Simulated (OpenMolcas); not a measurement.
**Ni⁴⁺ among point charges: CASSCF and CASPT2 levels and susceptibility**

Aim: the splitting of the states of Ni⁴⁺ in the field of 6 point charges, its lowest levels with spin-orbit coupling and its magnetic susceptibility.

Program: OpenMolcas 26.06. Level of theory: state-averaged CASSCF and CASPT2, spin-orbit coupling by RASSI with atomic mean-field integrals. These are calculated values, not measurements, unless marked.

## Step 1: What is computed

```
Species                           : Ni⁴⁺ (nickel, Z = 28, 24 electrons)
Basis                             : ANO-RCC-VDZP [5s4p2d1f], 34 functions
Scalar Hamiltonian                : DKH2, point nucleus
Inactive shells                   : 1s 2s 2p 3s 3p
Active space                      : 6 electrons in 5 orbitals (3d)
Some configurations of this space : 3d6
Orbitals                          : optimised for each spin and parity, averaged over all roots
```

The outer shells:

3d6
```
3d [↑↓][↑ ][↑ ][↑ ][↑ ]
```

The ion sits among 6 point charges of -2.2 e arranged as a trigonal prism (D3h), 1.87 Å from the ion, with a polar angle of 47.6° against the regular 49.1°.

Each step is its own input file, run in one work folder so that later steps find the files of earlier ones. Labels, J, g values, rates, χT and fits are worked out afterwards by a script from the matrices that RASSI stores.

## Step 2: GATEWAY and SEWARD: basis and integrals

The input, a.inp:

```
&GATEWAY
Coord
1

Ni 0.0 0.0 0.0
Basis=ANO-RCC-VDZP
Group=NoSym
NoMove
AngMom=0.0 0.0 0.0
AMFI
XField
6 Angstrom 0
1.381506 0.000000 1.260295 -2.200000
-0.690753 1.196419 1.260295 -2.200000
-0.690753 -1.196419 1.260295 -2.200000
1.381506 0.000000 -1.260295 -2.200000
-0.690753 1.196419 -1.260295 -2.200000
-0.690753 -1.196419 -1.260295 -2.200000
&SEWARD
```

Run with:

```bash
> OMP_NUM_THREADS=1 MOLCAS_MEM=1689 MOLCAS_PROJECT=a pymolcas a.inp > a.log
```

Standard output:

```text
Basis set label: NI.ANO-RCC...5S4P2D1F.

      Electronic valence basis set:
      ------------------
      Associated Effective Charge  28.000000 au
      Associated Actual Charge     28.000000 au
      Nuclear Model: Point charge

      Shell  nPrim  nBasis  Cartesian Spherical Contaminant
         s      21       5        X
         p      15       4        X
         d      10       2                 X
         f       6       1                 X
                  Relativistic Douglas-Kroll-Hess integrals:
                    - DKH order of Hamiltonian: 2
                    - DKH order of Properties : 0
                  Atomic mean-field integrals
```

## Step 3: CASSCF: quintets, 5 roots

The input, a.inp:

```
&RASSCF
FileOrb=start.orb
Symmetry=1
Spin=5
nActEl=6 0 0
Inactive=9
Ras2=5
CIRoot=5 5 1
SDav=5
CIMx=300
Iter=120 100
PrWF=0.3
OrbListing=Nothing
MaxOrb=0
>>> COPY $Project.JobIph JOB001
```

Run with:

```bash
> OMP_NUM_THREADS=1 MOLCAS_MEM=1689 MOLCAS_PROJECT=a pymolcas a.inp > a.log
```

start.orb holds the contracted functions of the basis, ordered by shell, or the orbitals of the step before.

Standard output, cut to the lines that bear on the results:

```text
[...]
      Number of active orbitals                  5
[...]
      Spin quantum number                      2.0
[...]
      Active orbitals                            5
[...]
      Number of CSFs                             5
      Number of root(s) required                 5
[...]
      Convergence after  8 iterations
[...]
      Natural orbitals and occupation numbers for root  1
      sym 1:   1.000000   1.000000   1.000000   1.000000   2.000000
      Natural orbitals and occupation numbers for root  2
      sym 1:   2.000000   1.000000   1.000000   1.000000   1.000000
      Natural orbitals and occupation numbers for root  3
      sym 1:   2.000000   1.000000   1.000000   1.000000   1.000000
::    RASSCF root number  1 Total energy:  -1529.96420846
::    RASSCF root number  2 Total energy:  -1529.96420846
::    RASSCF root number  3 Total energy:  -1529.94026049
::    RASSCF root number  4 Total energy:  -1529.93507294
::    RASSCF root number  5 Total energy:  -1529.93507294
```

## Step 4: Reference wave functions, triplets, 45 roots

The input, a.inp:

```
&RASSCF
FileOrb=start.orb
Symmetry=1
Spin=3
nActEl=6 0 0
Inactive=9
Ras2=5
CIRoot=45 45 1
SDav=45
CIMx=300
Iter=120 100
PrWF=0.3
OrbListing=Nothing
MaxOrb=0
>>> COPY $Project.JobIph JOB002
```

Standard output, cut to the lines that bear on the results:

```text
[...]
      Number of active orbitals                  5
[...]
      Spin quantum number                      1.0
[...]
      Active orbitals                            5
[...]
      Number of CSFs                            45
      Number of root(s) required                45
[...]
      Convergence after  7 iterations
[...]
      Natural orbitals and occupation numbers for root  1
      sym 1:   1.620420   0.762978   1.426811   0.762978   1.426812
      Natural orbitals and occupation numbers for root  2
      sym 1:   1.620620   0.762869   1.426820   0.762869   1.426821
      Natural orbitals and occupation numbers for root  3
      sym 1:   1.622601   0.671121   1.490919   0.951234   1.264126
::    RASSCF root number  1 Total energy:  -1529.82627098
::    RASSCF root number  2 Total energy:  -1529.82626357
::    RASSCF root number  3 Total energy:  -1529.82464861
[...]
::    RASSCF root number 27 Total energy:  -1529.77947051
::    RASSCF root number 28 Total energy:  -1529.77947051
::    RASSCF root number 29 Total energy:  -1529.77309477
::    RASSCF root number 30 Total energy:  -1529.77306262
```

## Step 5: Reference wave functions, singlets, 50 roots

The input, a.inp:

```
&RASSCF
FileOrb=start.orb
Symmetry=1
Spin=1
nActEl=6 0 0
Inactive=9
Ras2=5
CIRoot=50 50 1
SDav=50
CIMx=300
Iter=120 100
PrWF=0.3
OrbListing=Nothing
MaxOrb=0
>>> COPY $Project.JobIph JOB003
```

Standard output, cut to the lines that bear on the results:

```text
[...]
      Number of active orbitals                  5
[...]
      Spin quantum number                      0.0
[...]
      Active orbitals                            5
[...]
      Number of CSFs                            50
      Number of root(s) required                50
[...]
      Convergence after  7 iterations
[...]
      Natural orbitals and occupation numbers for root  1
      sym 1:   1.582142   1.594943   0.620386   0.620386   1.582142
      Natural orbitals and occupation numbers for root  2
      sym 1:   1.810139   1.522818   1.088328   0.648645   0.930070
      Natural orbitals and occupation numbers for root  3
      sym 1:   1.810081   1.522914   0.648645   0.930070   1.088290
::    RASSCF root number  1 Total energy:  -1529.76837931
::    RASSCF root number  2 Total energy:  -1529.76561656
::    RASSCF root number  3 Total energy:  -1529.76561655
[...]
::    RASSCF root number 27 Total energy:  -1529.68511041
::    RASSCF root number 28 Total energy:  -1529.68511041
::    RASSCF root number 29 Total energy:  -1529.66303983
::    RASSCF root number 30 Total energy:  -1529.65894304
```

(Continued in part 2 of 2.)

Of two timed runs behind this, the shorter took 6.9 s of wall time and the longer 22 s, on one thread (processor not recorded).
